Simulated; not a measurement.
# CH4BClO (built from SMILES CB(O)Cl): a barrier at many levels of theory, part 3 of 4

Gaussian basis. The steps go on from the part before.

### Step 12. wB97X-V/def2-TZVPP

The inputs:

r/in.yaml

```yaml
crystal:
  periodic: [false, false, false]
  atoms:
    - {symbol: B, position_ang: [-0.465833, -0.159633, -0.515820]}
    - {symbol: C, position_ang: [0.417148, 0.547111, 0.563826]}
    - {symbol: O, position_ang: [-0.430060, -1.476148, -0.810280]}
    - {symbol: H, position_ang: [0.208497, -1.958780, -0.279041]}
    - {symbol: Cl, position_ang: [-1.621281, 0.796320, -1.456309]}
    - {symbol: H, position_ang: [-0.217569, 1.040894, 1.305189]}
    - {symbol: H, position_ang: [1.013443, 1.339495, 0.102365]}
    - {symbol: H, position_ang: [1.095554, -0.129259, 1.090072]}
basis:
  gaussian: {orbitals: def2-TZVPP}
hamiltonian: {xc: {name: wB97X-V}}
```

ts/in.yaml

```yaml
crystal:
  periodic: [false, false, false]
  atoms:
    - {symbol: B, position_ang: [-0.628649, -0.352449, -0.730051]}
    - {symbol: C, position_ang: [0.464776, 0.320170, 0.555427]}
    - {symbol: O, position_ang: [-0.461424, -1.606229, -0.873927]}
    - {symbol: H, position_ang: [0.301459, -0.884289, 0.085357]}
    - {symbol: Cl, position_ang: [-1.622027, 0.914354, -1.428233]}
    - {symbol: H, position_ang: [-0.263394, 0.759208, 1.233982]}
    - {symbol: H, position_ang: [1.009893, 1.070279, -0.013357]}
    - {symbol: H, position_ang: [1.199267, -0.221045, 1.170800]}
basis:
  gaussian: {orbitals: def2-TZVPP}
hamiltonian: {xc: {name: wB97X-V}}
```

p/in.yaml

```yaml
crystal:
  periodic: [false, false, false]
  atoms:
    - {symbol: B, position_ang: [-1.370591, -0.716427, -1.582731]}
    - {symbol: C, position_ang: [0.851950, 0.339366, 0.956879]}
    - {symbol: O, position_ang: [-1.000457, -1.858426, -1.491247]}
    - {symbol: H, position_ang: [0.713703, -0.668004, 0.564713]}
    - {symbol: Cl, position_ang: [-1.895768, 0.873678, -1.718578]}
    - {symbol: H, position_ang: [-0.084616, 0.700919, 1.381832]}
    - {symbol: H, position_ang: [1.170142, 1.006172, 0.155267]}
    - {symbol: H, position_ang: [1.615537, 0.322722, 1.733864]}
basis:
  gaussian: {orbitals: def2-TZVPP}
hamiltonian: {xc: {name: wB97X-V}}
```

The same command starts each run, in its folder.

On the command line:

```bash
dft run in.yaml --threads 2 --pin off --events-out ev --progress --plain --max-ram 4352MiB
```

r printed, cut to the lines that bear on the results:

```text
Functional definition: wB97X-V
  name "wB97X-V"
  cite "Mardirossian & Head-Gordon, Phys. Chem. Chem. Phys. 16, 9904 (2014) doi:10.1039/C3CP54374A"
  cite "Becke, J. Chem. Phys. 107, 8554 (1997) doi:10.1063/1.475007"
  cite "Vydrov & Van Voorhis, J. Chem. Phys. 133, 244103 (2010) doi:10.1063/1.3521275"
[...]
      + integral(e_c_pw_opposite_spin*poly(b97_u_opposite, cos0, cos1)) + vv10(b, c)
1046 factors; their error is unknown
235 factors; integrals over basis functions are off by at most 3.5e-5 eV
[...]
mean field -16350.17351712 eV, -600.8577942086 hartree, gradient 8.0e-5 eV, S^2 0.000000; 0 other end points of the search recorded, 0 dependent functions left out
reference -16350.17351533 eV, -600.8577941427 hartree; 20, 20 occupied and 171, 171 virtual orbitals, 1046 factors
Total energy: -16350.17351533 eV, -600.8577941427 hartree
```

ts printed, cut to the lines that bear on the results:

```text
Functional definition: wB97X-V
  name "wB97X-V"
  cite "Mardirossian & Head-Gordon, Phys. Chem. Chem. Phys. 16, 9904 (2014) doi:10.1039/C3CP54374A"
  cite "Becke, J. Chem. Phys. 107, 8554 (1997) doi:10.1063/1.475007"
  cite "Vydrov & Van Voorhis, J. Chem. Phys. 133, 244103 (2010) doi:10.1063/1.3521275"
[...]
      + integral(e_c_pw_opposite_spin*poly(b97_u_opposite, cos0, cos1)) + vv10(b, c)
1046 factors; their error is unknown
235 factors; integrals over basis functions are off by at most 3.2e-5 eV
[...]
mean field -16347.29103993 eV, -600.7518651256 hartree, gradient 2.2e-5 eV, S^2 0.000000; 0 other end points of the search recorded, 0 dependent functions left out
reference -16347.29103811 eV, -600.7518650588 hartree; 20, 20 occupied and 171, 171 virtual orbitals, 1046 factors
Total energy: -16347.29103811 eV, -600.7518650588 hartree
```

Output in p, cut to the lines that bear on the results:

```text
Functional definition: wB97X-V
  name "wB97X-V"
  cite "Mardirossian & Head-Gordon, Phys. Chem. Chem. Phys. 16, 9904 (2014) doi:10.1039/C3CP54374A"
  cite "Becke, J. Chem. Phys. 107, 8554 (1997) doi:10.1063/1.475007"
  cite "Vydrov & Van Voorhis, J. Chem. Phys. 133, 244103 (2010) doi:10.1063/1.3521275"
[...]
      + integral(e_c_pw_opposite_spin*poly(b97_u_opposite, cos0, cos1)) + vv10(b, c)
1046 factors; their error is unknown
236 factors; integrals over basis functions are off by at most 2.3e-5 eV
[...]
mean field -16349.20841596 eV, -600.8223273951 hartree, gradient 2.8e-5 eV, S^2 0.000000; 0 other end points of the search recorded, 0 dependent functions left out
reference -16349.20841391 eV, -600.8223273198 hartree; 20, 20 occupied and 171, 171 virtual orbitals, 1046 factors
Total energy: -16349.20841391 eV, -600.8223273198 hartree
```

They took 3.7 s (r), 3.6 s (ts), 3.4 s (p) on 2 threads of Intel Xeon 6975P-C, shared host; peak memory 0.51 GiB.

This gives 2.882 eV for the barrier and +0.965 eV for the step.

### Step 13. wB97M-V/def2-TZVPP

Each input of step 12 (r, ts, p) changes in the same lines:

```diff
-hamiltonian: {xc: {name: wB97X-V}}
+hamiltonian: {xc: {name: wB97M-V}}
```

One command serves all of them, each in its own folder.

On the command line:

```bash
dft run in.yaml --threads 2 --pin off --events-out ev --progress --plain --max-ram 4352MiB
```

Log of r, cut to the lines that bear on the results:

```text
Functional definition: wB97M-V
  name "wB97M-V"
  cite "Mardirossian & Head-Gordon, J. Chem. Phys. 144, 214110 (2016) doi:10.1063/1.4952647"
  cite "Becke, J. Chem. Phys. 107, 8554 (1997) doi:10.1063/1.475007"
  cite "Vydrov & Van Voorhis, J. Chem. Phys. 133, 244103 (2010) doi:10.1063/1.3521275"
  # Of w^i u^j: cxij and so on, Table III.
[...]
  gx(w, u) = 1 - cx + cx01*u + cx10*w
[...]
      + integral(e_c_pw_mod_opposite_spin*gos(b97_w_opposite, b97_u_opposite)) + vv10(b, c)
1046 factors; their error is unknown
235 factors; integrals over basis functions are off by at most 3.5e-5 eV
[...]
mean field -16351.02234810 eV, -600.8889881718 hartree, gradient 1.7e-5 eV, S^2 0.000000; 0 other end points of the search recorded, 0 dependent functions left out
reference -16351.02239174 eV, -600.8889897755 hartree; 20, 20 occupied and 171, 171 virtual orbitals, 1046 factors
Total energy: -16351.02239174 eV, -600.8889897755 hartree
```

ts printed, cut to the lines that bear on the results:

```text
Functional definition: wB97M-V
  name "wB97M-V"
  cite "Mardirossian & Head-Gordon, J. Chem. Phys. 144, 214110 (2016) doi:10.1063/1.4952647"
  cite "Becke, J. Chem. Phys. 107, 8554 (1997) doi:10.1063/1.475007"
  cite "Vydrov & Van Voorhis, J. Chem. Phys. 133, 244103 (2010) doi:10.1063/1.3521275"
  # Of w^i u^j: cxij and so on, Table III.
[...]
  gx(w, u) = 1 - cx + cx01*u + cx10*w
[...]
      + integral(e_c_pw_mod_opposite_spin*gos(b97_w_opposite, b97_u_opposite)) + vv10(b, c)
1046 factors; their error is unknown
235 factors; integrals over basis functions are off by at most 3.2e-5 eV
[...]
mean field -16348.18151140 eV, -600.7845893486 hartree, gradient 5.9e-5 eV, S^2 0.000000; 0 other end points of the search recorded, 0 dependent functions left out
reference -16348.18155559 eV, -600.7845909723 hartree; 20, 20 occupied and 171, 171 virtual orbitals, 1046 factors
Total energy: -16348.18155559 eV, -600.7845909723 hartree
```

p printed, cut to the lines that bear on the results:

```text
Functional definition: wB97M-V
  name "wB97M-V"
  cite "Mardirossian & Head-Gordon, J. Chem. Phys. 144, 214110 (2016) doi:10.1063/1.4952647"
  cite "Becke, J. Chem. Phys. 107, 8554 (1997) doi:10.1063/1.475007"
  cite "Vydrov & Van Voorhis, J. Chem. Phys. 133, 244103 (2010) doi:10.1063/1.3521275"
  # Of w^i u^j: cxij and so on, Table III.
[...]
  gx(w, u) = 1 - cx + cx01*u + cx10*w
[...]
      + integral(e_c_pw_mod_opposite_spin*gos(b97_w_opposite, b97_u_opposite)) + vv10(b, c)
1046 factors; their error is unknown
236 factors; integrals over basis functions are off by at most 2.3e-5 eV
[...]
mean field -16350.10022539 eV, -600.8551007872 hartree, gradient 2.5e-5 eV, S^2 0.000000; 0 other end points of the search recorded, 0 dependent functions left out
reference -16350.10027507 eV, -600.8551026128 hartree; 20, 20 occupied and 171, 171 virtual orbitals, 1046 factors
Total energy: -16350.10027507 eV, -600.8551026128 hartree
```

Times: 3.8 s (r), 3.8 s (ts), 3.6 s (p) on 2 threads of Intel Xeon 6975P-C, shared host; peak memory 0.52 GiB.

This gives 2.841 eV for the barrier and +0.922 eV for the step.

### Step 14. B2PLYP/def2-TZVPP

The same edit goes into each in.yaml of step 13 (r, ts, p):

```diff
-hamiltonian: {xc: {name: wB97M-V}}
+hamiltonian: {xc: {name: B2PLYP}}
```

The same command starts each run, in its folder.

On the command line:

```bash
dft run in.yaml --threads 2 --pin off --events-out ev --progress --plain --max-ram 4352MiB
```

Log of r, cut to the lines that bear on the results:

```text
Functional definition: B2PLYP
  name "B2PLYP"
  cite "Grimme, J. Chem. Phys. 124, 034108 (2006) doi:10.1063/1.2148954"
  cite "Becke, Phys. Rev. A 38, 3098 (1988) doi:10.1103/PhysRevA.38.3098"
  cite "Lee, Yang & Parr, Phys. Rev. B 37, 785 (1988) doi:10.1103/PhysRevB.37.785"
[...]
1145 factors; integrals over basis functions are off by at most 9.7e-4 eV
[...]
mean field -16340.39019216 eV, -600.4982636475 hartree, gradient 4.8e-6 eV, S^2 0.000000; 0 other end points of the search recorded, 0 dependent functions left out
8 core orbitals not correlated: weight in the atoms' cores, before any rotation towards them, 1.000 or more for the frozen orbitals, at most 0.000 for the correlated occupied ones
reference -16340.39034529 eV, -600.4982692752 hartree; 12, 12 occupied and 171, 171 virtual orbitals, 1145 factors
second order -23.13403456 eV of doubles, -0.00000000 eV of singles
Total energy: -16346.63653463 eV, -600.7278124993 hartree
```

Log of ts, cut to the lines that bear on the results:

```text
Functional definition: B2PLYP
  name "B2PLYP"
  cite "Grimme, J. Chem. Phys. 124, 034108 (2006) doi:10.1063/1.2148954"
  cite "Becke, Phys. Rev. A 38, 3098 (1988) doi:10.1103/PhysRevA.38.3098"
  cite "Lee, Yang & Parr, Phys. Rev. B 37, 785 (1988) doi:10.1103/PhysRevB.37.785"
[...]
1142 factors; integrals over basis functions are off by at most 1.2e-3 eV
[...]
mean field -16337.24157007 eV, -600.3825539201 hartree, gradient 2.5e-6 eV, S^2 0.000000; 0 other end points of the search recorded, 0 dependent functions left out
8 core orbitals not correlated: weight in the atoms' cores, before any rotation towards them, 1.000 or more for the frozen orbitals, at most 0.000 for the correlated occupied ones
reference -16337.24172105 eV, -600.3825594684 hartree; 12, 12 occupied and 171, 171 virtual orbitals, 1142 factors
second order -24.41044964 eV of doubles, -0.00000000 eV of singles
Total energy: -16343.83254245 eV, -600.6247676876 hartree
```

p printed, cut to the lines that bear on the results:

```text
Functional definition: B2PLYP
  name "B2PLYP"
  cite "Grimme, J. Chem. Phys. 124, 034108 (2006) doi:10.1063/1.2148954"
  cite "Becke, Phys. Rev. A 38, 3098 (1988) doi:10.1103/PhysRevA.38.3098"
  cite "Lee, Yang & Parr, Phys. Rev. B 37, 785 (1988) doi:10.1103/PhysRevB.37.785"
[...]
1139 factors; integrals over basis functions are off by at most 1.0e-3 eV
[...]
mean field -16339.54282568 eV, -600.4671235039 hartree, gradient 6.4e-6 eV, S^2 0.000000; 0 other end points of the search recorded, 0 dependent functions left out
8 core orbitals not correlated: weight in the atoms' cores, before any rotation towards them, 1.000 or more for the frozen orbitals, at most 0.000 for the correlated occupied ones
reference -16339.54299692 eV, -600.4671297968 hartree; 12, 12 occupied and 171, 171 virtual orbitals, 1139 factors
second order -23.50824938 eV of doubles, -0.00000000 eV of singles
Total energy: -16345.89022425 eV, -600.7003860989 hartree
```

Times: 2.6 s (r), 2.8 s (ts), 2.5 s (p) on 2 threads of Intel Xeon 6975P-C, shared host; peak memory 0.41 GiB.

At this level: barrier 2.804 eV, step energy +0.746 eV.

### Step 15. PBE-QIDH/def2-TZVPP

The same edit goes into each in.yaml of step 14 (r, ts, p):

```diff
-hamiltonian: {xc: {name: B2PLYP}}
+hamiltonian: {xc: {name: PBE-QIDH}}
```

The same command starts each run, in its folder.

On the command line:

```bash
dft run in.yaml --threads 2 --pin off --events-out ev --progress --plain --max-ram 4352MiB
```

Log of r, cut to the lines that bear on the results:

```text
Functional definition: PBE-QIDH
  name "PBE-QIDH"
  cite "Brémond, Sancho-García, Pérez-Jiménez & Adamo, J. Chem. Phys. 141, 031101 (2014) doi:10.1063/1.4890314"
  cite "Perdew, Burke & Ernzerhof, Phys. Rev. Lett. 77, 3865 (1996) doi:10.1103/PhysRevLett.77.3865"
[...]
1145 factors; integrals over basis functions are off by at most 9.7e-4 eV
[...]
mean field -16334.66559280 eV, -600.2878885012 hartree, gradient 5.9e-6 eV, S^2 0.000000; 0 other end points of the search recorded, 0 dependent functions left out
8 core orbitals not correlated: weight in the atoms' cores, before any rotation towards them, 1.000 or more for the frozen orbitals, at most 0.000 for the correlated occupied ones
reference -16334.66560371 eV, -600.2878889024 hartree; 12, 12 occupied and 171, 171 virtual orbitals, 1145 factors
second order -21.51941862 eV of doubles, -0.00000000 eV of singles
Total energy: -16341.83874325 eV, -600.5514969184 hartree
```

ts printed, cut to the lines that bear on the results:

```text
Functional definition: PBE-QIDH
  name "PBE-QIDH"
  cite "Brémond, Sancho-García, Pérez-Jiménez & Adamo, J. Chem. Phys. 141, 031101 (2014) doi:10.1063/1.4890314"
  cite "Perdew, Burke & Ernzerhof, Phys. Rev. Lett. 77, 3865 (1996) doi:10.1103/PhysRevLett.77.3865"
[...]
1142 factors; integrals over basis functions are off by at most 1.2e-3 eV
[...]
mean field -16331.44214210 eV, -600.1694288732 hartree, gradient 9.0e-6 eV, S^2 0.000000; 0 other end points of the search recorded, 0 dependent functions left out
8 core orbitals not correlated: weight in the atoms' cores, before any rotation towards them, 1.000 or more for the frozen orbitals, at most 0.000 for the correlated occupied ones
reference -16331.44215314 eV, -600.1694292788 hartree; 12, 12 occupied and 171, 171 virtual orbitals, 1142 factors
second order -22.60071872 eV of doubles, -0.00000000 eV of singles
Total energy: -16338.97572605 eV, -600.4462829767 hartree
```

Output in p, cut to the lines that bear on the results:

```text
Functional definition: PBE-QIDH
  name "PBE-QIDH"
  cite "Brémond, Sancho-García, Pérez-Jiménez & Adamo, J. Chem. Phys. 141, 031101 (2014) doi:10.1063/1.4890314"
  cite "Perdew, Burke & Ernzerhof, Phys. Rev. Lett. 77, 3865 (1996) doi:10.1103/PhysRevLett.77.3865"
[...]
1139 factors; integrals over basis functions are off by at most 1.0e-3 eV
[...]
mean field -16333.55533977 eV, -600.2470874549 hartree, gradient 2.7e-6 eV, S^2 0.000000; 0 other end points of the search recorded, 0 dependent functions left out
8 core orbitals not correlated: weight in the atoms' cores, before any rotation towards them, 1.000 or more for the frozen orbitals, at most 0.000 for the correlated occupied ones
reference -16333.55535248 eV, -600.2470879221 hartree; 12, 12 occupied and 171, 171 virtual orbitals, 1139 factors
second order -21.76488054 eV of doubles, -0.00000000 eV of singles
Total energy: -16340.81031266 eV, -600.5137027911 hartree
```

Times: 2.6 s (r), 2.8 s (ts), 2.5 s (p) on 2 threads of Intel Xeon 6975P-C, shared host.

This gives 2.863 eV for the barrier and +1.028 eV for the step.

### Step 16. RPA on PBE/def2-TZVPP

Each input of step 15 (r, ts, p) changes in the same lines:

```diff
-hamiltonian: {xc: {name: PBE-QIDH}}
+hamiltonian: {xc: pbe}
+correlation: {method: rpa}
```

Each run has its own folder and the same command.

On the command line:

```bash
dft run in.yaml --threads 2 --pin off --events-out ev --progress --plain --max-ram 4352MiB
```

r printed, cut to the lines that bear on the results:

```text
Functional definition: PBE
  name "PBE"
  cite "Perdew, Burke & Ernzerhof, Phys. Rev. Lett. 77, 3865 (1996) doi:10.1103/PhysRevLett.77.3865"
  parent pbe
[...]
1145 factors; integrals over basis functions are off by at most 9.7e-4 eV
[...]
mean field -16343.17367183 eV, -600.6005546387 hartree, gradient 3.0e-6 eV, S^2 0.000000; 0 other end points of the search recorded, 0 dependent functions left out
8 core orbitals not correlated: weight in the atoms' cores, before any rotation towards them, 1.000 or more for the frozen orbitals, at most 0.000 for the correlated occupied ones
reference -16310.15460187 eV, -599.3871261989 hartree; 12, 12 occupied and 171, 171 virtual orbitals, 1145 factors
Total energy: -16341.27454824 eV, -600.5307631340 hartree
```

Log of ts, cut to the lines that bear on the results:

```text
Functional definition: PBE
  name "PBE"
  cite "Perdew, Burke & Ernzerhof, Phys. Rev. Lett. 77, 3865 (1996) doi:10.1103/PhysRevLett.77.3865"
  parent pbe
[...]
1142 factors; integrals over basis functions are off by at most 1.2e-3 eV
[...]
mean field -16340.71073140 eV, -600.5100432474 hartree, gradient 6.4e-6 eV, S^2 0.000000; 0 other end points of the search recorded, 0 dependent functions left out
8 core orbitals not correlated: weight in the atoms' cores, before any rotation towards them, 1.000 or more for the frozen orbitals, at most 0.000 for the correlated occupied ones
reference -16306.42905538 eV, -599.2502148906 hartree; 12, 12 occupied and 171, 171 virtual orbitals, 1142 factors
Total energy: -16338.45199810 eV, -600.4270363295 hartree
```

Log of p, cut to the lines that bear on the results:

```text
Functional definition: PBE
  name "PBE"
  cite "Perdew, Burke & Ernzerhof, Phys. Rev. Lett. 77, 3865 (1996) doi:10.1103/PhysRevLett.77.3865"
  parent pbe
[...]
1139 factors; integrals over basis functions are off by at most 1.0e-3 eV
[...]
mean field -16342.35558412 eV, -600.5704904699 hartree, gradient 2.5e-6 eV, S^2 0.000000; 0 other end points of the search recorded, 0 dependent functions left out
8 core orbitals not correlated: weight in the atoms' cores, before any rotation towards them, 1.000 or more for the frozen orbitals, at most 0.000 for the correlated occupied ones
reference -16309.23564631 eV, -599.3533552050 hartree; 12, 12 occupied and 171, 171 virtual orbitals, 1139 factors
Total energy: -16340.54936502 eV, -600.5041131422 hartree
```

Wall times: 2.6 s (r), 2.8 s (ts), 2.7 s (p) on 2 threads of Intel Xeon 6975P-C, shared host.

At this level: barrier 2.823 eV, step energy +0.725 eV.

### Step 17. CCSD(T)/def2-TZVPP

Each input of step 16 (r, ts, p) changes in the same lines:

```diff
-hamiltonian: {xc: pbe}
-correlation: {method: rpa}
+correlation: {method: ccsd_t}
```

Each run has its own folder and the same command.

On the command line:

```bash
dft run in.yaml --threads 2 --pin off --events-out ev --progress --plain --max-ram 4352MiB
```

r printed, cut to the lines that bear on the results:

```text
Functional definition: HF
  name "HF"
  cite "Fock, Z. Phys. 61, 126 (1930) doi:10.1007/BF01340294"
  parent pbe
[...]
1145 factors; integrals over basis functions are off by at most 9.7e-4 eV
[...]
mean field -16311.27877439 eV, -599.4284387770 hartree, gradient 6.4e-6 eV, S^2 0.000000; 0 other end points of the search recorded, 0 dependent functions left out
8 core orbitals not correlated: weight in the atoms' cores, before any rotation towards them, 1.000 or more for the frozen orbitals, at most 0.000 for the correlated occupied ones
reference -16311.27877439 eV, -599.4284387770 hartree; 12, 12 occupied and 171, 171 virtual orbitals, 1145 factors
second order -19.16468753 eV of doubles, -0.00000000 eV of singles
cycle   1  -19.64276871 eV  change   -4.8e-1 eV  update   8.6e-2
[...]
cycle   9  -20.12930341 eV  change   -1.2e-5 eV  update   1.3e-5
perturbative correction -0.78662762 eV, -0.0289080318 hartree
Total energy: -16332.19470542 eV, -600.1970850652 hartree
```

ts printed, cut to the lines that bear on the results:

```text
Functional definition: HF
  name "HF"
  cite "Fock, Z. Phys. 61, 126 (1930) doi:10.1007/BF01340294"
  parent pbe
[...]
1142 factors; integrals over basis functions are off by at most 1.2e-3 eV
[...]
mean field -16307.69199606 eV, -599.2966271044 hartree, gradient 1.1e-6 eV, S^2 0.000000; 0 other end points of the search recorded, 0 dependent functions left out
8 core orbitals not correlated: weight in the atoms' cores, before any rotation towards them, 1.000 or more for the frozen orbitals, at most 0.000 for the correlated occupied ones
reference -16307.69199606 eV, -599.2966271044 hartree; 12, 12 occupied and 171, 171 virtual orbitals, 1142 factors
second order -20.00029475 eV of doubles, -0.00000000 eV of singles
cycle   1  -20.09133489 eV  change   -9.1e-2 eV  update   1.1e-1
[...]
cycle  10  -20.69970201 eV  change    5.4e-6 eV  update   9.9e-6
perturbative correction -0.93109600 eV, -0.0342171468 hartree
Total energy: -16329.32279406 eV, -600.0915442692 hartree
```

Output in p, cut to the lines that bear on the results:

```text
Functional definition: HF
  name "HF"
  cite "Fock, Z. Phys. 61, 126 (1930) doi:10.1007/BF01340294"
  parent pbe
[...]
1139 factors; integrals over basis functions are off by at most 1.0e-3 eV
[...]
mean field -16310.37174267 eV, -599.3951059762 hartree, gradient 9.5e-6 eV, S^2 0.000000; 0 other end points of the search recorded, 0 dependent functions left out
8 core orbitals not correlated: weight in the atoms' cores, before any rotation towards them, 1.000 or more for the frozen orbitals, at most 0.000 for the correlated occupied ones
reference -16310.37174267 eV, -599.3951059762 hartree; 12, 12 occupied and 171, 171 virtual orbitals, 1139 factors
second order -19.27528455 eV of doubles, -0.00000000 eV of singles
cycle   1  -19.55033025 eV  change   -2.8e-1 eV  update   1.1e-1
[...]
cycle   9  -20.15807601 eV  change   -1.2e-5 eV  update   1.1e-5
perturbative correction -0.82777183 eV, -0.0304200536 hartree
Total energy: -16331.35759051 eV, -600.1663216595 hartree
```

Times: 17 s (r), 18 s (ts), 18 s (p) on 2 threads of Intel Xeon 6975P-C, shared host; peak memory 2.3 GiB.

Barrier 2.872 eV; end less start +0.837 eV.

[end of part 3 of 4]
